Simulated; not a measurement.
PmHf:

```
Hf Pm
1.0
     3.37466    0.00000    0.00000
    -1.68733    2.92254    0.00000
     0.00000    0.00000    5.55276
Hf Pm
1 1
Cartesian
  0.0000 1.9484 2.7764
  0.0000 0.0000 0.0000
```

The cell comes from a database or a generator and needn't be the stable form of this composition.

Alike in all runs: program unnamed; functional PBE; potentials or basis built-in PAW earlier set; cutoff 590 eV (not typed: the program's choice for these potentials); k mesh 8 × 8 × 4; occupations fermi-dirac, width 0.05 eV.

Question: Only the start or the spin constraint differs. Which run ends lowest in energy?
A. collinear spin, ferromagnetic start of up to 4 μB; fixed moment 4
B. collinear spin, ferromagnetic start of up to 6 μB; fixed moment 6
C. collinear spin, ferromagnetic start of up to 5 μB; fixed moment 5
D. collinear spin, ferromagnetic start of up to 3 μB; fixed moment 3
E. collinear spin, ferromagnetic start of up to 8 μB; fixed moment 8
F. collinear spin, ferromagnetic start of up to 2 μB; fixed moment 2

Answer: C.

| start | free energy over the lowest (meV/atom) | net moment (μB) | site or absolute moments (μB) | gap |
| --- | --- | --- | --- | --- |
| collinear spin, ferromagnetic start of up to 4 μB; fixed moment 4 | 50.4 | 4.00 | Hf -0.39; Pm +4.43 | - |
| collinear spin, ferromagnetic start of up to 8 μB; fixed moment 8 | 461.0 | 8.00 | Hf +1.29; Pm +5.32 | - |
| collinear spin, ferromagnetic start of up to 5 μB; fixed moment 5 | 0.0 | 5.00 | Hf +0.01; Pm +4.67 | - |
| collinear spin, ferromagnetic start of up to 2 μB; fixed moment 2 | 436.1 | 2.00 | Hf -1.04; Pm +3.78 | - |
| collinear spin, program default start; fixed moment 0 | 1368.1 | 0.00 | - | - |
| collinear spin, ferromagnetic start of up to 6 μB; fixed moment 6 | 60.5 | 6.00 | Hf +0.44; Pm +4.89 | - |
| collinear spin, ferromagnetic start of up to 1 μB; fixed moment 1 | 738.0 | 1.00 | Hf -1.23; Pm +3.24 | - |
| collinear spin, ferromagnetic start of up to 3 μB; fixed moment 3 | 191.1 | 3.00 | Hf -0.73; Pm +4.14 | - |

All polarised runs hold their moment fixed, so the table maps the energy against it. A still lower state may exist.

Caveats: the magnetic or orbital state may not be the lowest; the total moment is fixed, so each spin has its own Fermi level; without U or exact exchange the f levels are misplaced, which can shift volumes.

Run times: 8 timed runs behind this (PBE single point; inputs of 2 atoms) took 10 to 39 s of wall time each (median 32 s), on 2 threads of Arm Neoverse V1. Launch command: `dft run input.yaml --threads 2 --pin off --max-ram 5632MiB --backend cpu --events-out ev --progress --plain --runs-dir out`. The hosts were shared with other jobs. The program was a development build.
